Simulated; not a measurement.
**Ionising argon step by step, Ar to Ar⁴⁺**

Wanted: the ionisation ladder of argon and its errors against NIST. Each value is a difference of total energies (Δ-SCF).

Method: non-relativistic Kohn-Sham, r2SCAN, spin-polarised, spherical densities, point nucleus; open shells are filled with parallel spins first. Code: a radial shooting solver on a logarithmic mesh, Libxc functionals.

## (1) What is computed

```
element             : argon (Z = 18)
charges             : 0 to 4
first configuration : [Ar]
last configuration  : [Ne] 3s2 3p2
```

Outer shells as boxes (Hund's rule):

Ar
```
[Ne] core
3s [↑↓]
3p [↑↓][↑↓][↑↓]
```

Ar⁴⁺
```
[Ne] core
3s [↑↓]
3p [↑ ][↑ ][  ]
```

## (2) Ar, [Ar]

The run's settings:

```text
Z 18
configuration [Ar]
relativity non-relativistic
functional r2scan,r2scan
spin polarised
nucleus point
```

## (3) Ar⁺, [Ne] 3s2 3p5

The run's settings:

```text
Z 18
configuration [Ne] 3s2 3p5
relativity non-relativistic
functional r2scan,r2scan
spin polarised
nucleus point
```

## (4) Ar²⁺, [Ne] 3s2 3p4

The run's settings:

```text
Z 18
configuration [Ne] 3s2 3p4 4s0 3d0
relativity non-relativistic
functional r2scan,r2scan
spin polarised
nucleus point
```

## (5) Ar³⁺, [Ne] 3s2 3p3

The run's settings:

```text
Z 18
configuration [Ne] 3s2 3p3
relativity non-relativistic
functional r2scan,r2scan
spin polarised
nucleus point
```

## (6) Ar⁴⁺, [Ne] 3s2 3p2

The run's settings:

```text
Z 18
configuration [Ne] 3s2 3p2
relativity non-relativistic
functional r2scan,r2scan
spin polarised
nucleus point
```

Q: Predict the outcome of this session. Wanted: for each run, species; configuration; Δ-SCF; −ε(HOMO); NIST; error.

The runs gave:

```tsv
species	configuration	Δ-SCF (eV)	−ε(HOMO) (eV)	NIST (eV)	error (%)
Ar	[Ar]	16.171	10.727	15.760 (exp.)	+2.6
Ar⁺	[Ne] 3s2 3p5	27.794	21.818	27.630 (exp.)	+0.6
Ar²⁺	[Ne] 3s2 3p4	40.139	33.899	40.74 (semi-emp.)	-1.5
Ar³⁺	[Ne] 3s2 3p3	59.836	52.392	59.6 (semi-emp.)	+0.4
```

In words: Reference values: NIST Atomic Spectra Database (exp. measured, semi-emp. semi-empirical, theory a theoretical value adopted there). Per unit of the charge left behind, the cost jumps most at Ar³⁺ ([Ne] 3s2 3p3): from 40.139 to 59.836 eV. Against the measured or semi-empirical entries the Δ-SCF values err by +0.5 % on average (signed), at worst +2.6 % (Ar). Minus the highest eigenvalue gives 66 to 88 % of the Δ-SCF value along the ladder. Open shells are spherical and high-spin; term and fine-structure splittings are not resolved.

**Sources of the measured values.**

From NIST Atomic Spectra Database: ionisation energy of Ar 15.7596 eV; ionisation energy of Ar⁺ 27.6297 eV.

Time and hardware: 5 timed runs behind this took 0.13 to 5.6 s of wall time each (median 0.14 s), on one thread (processor not recorded).
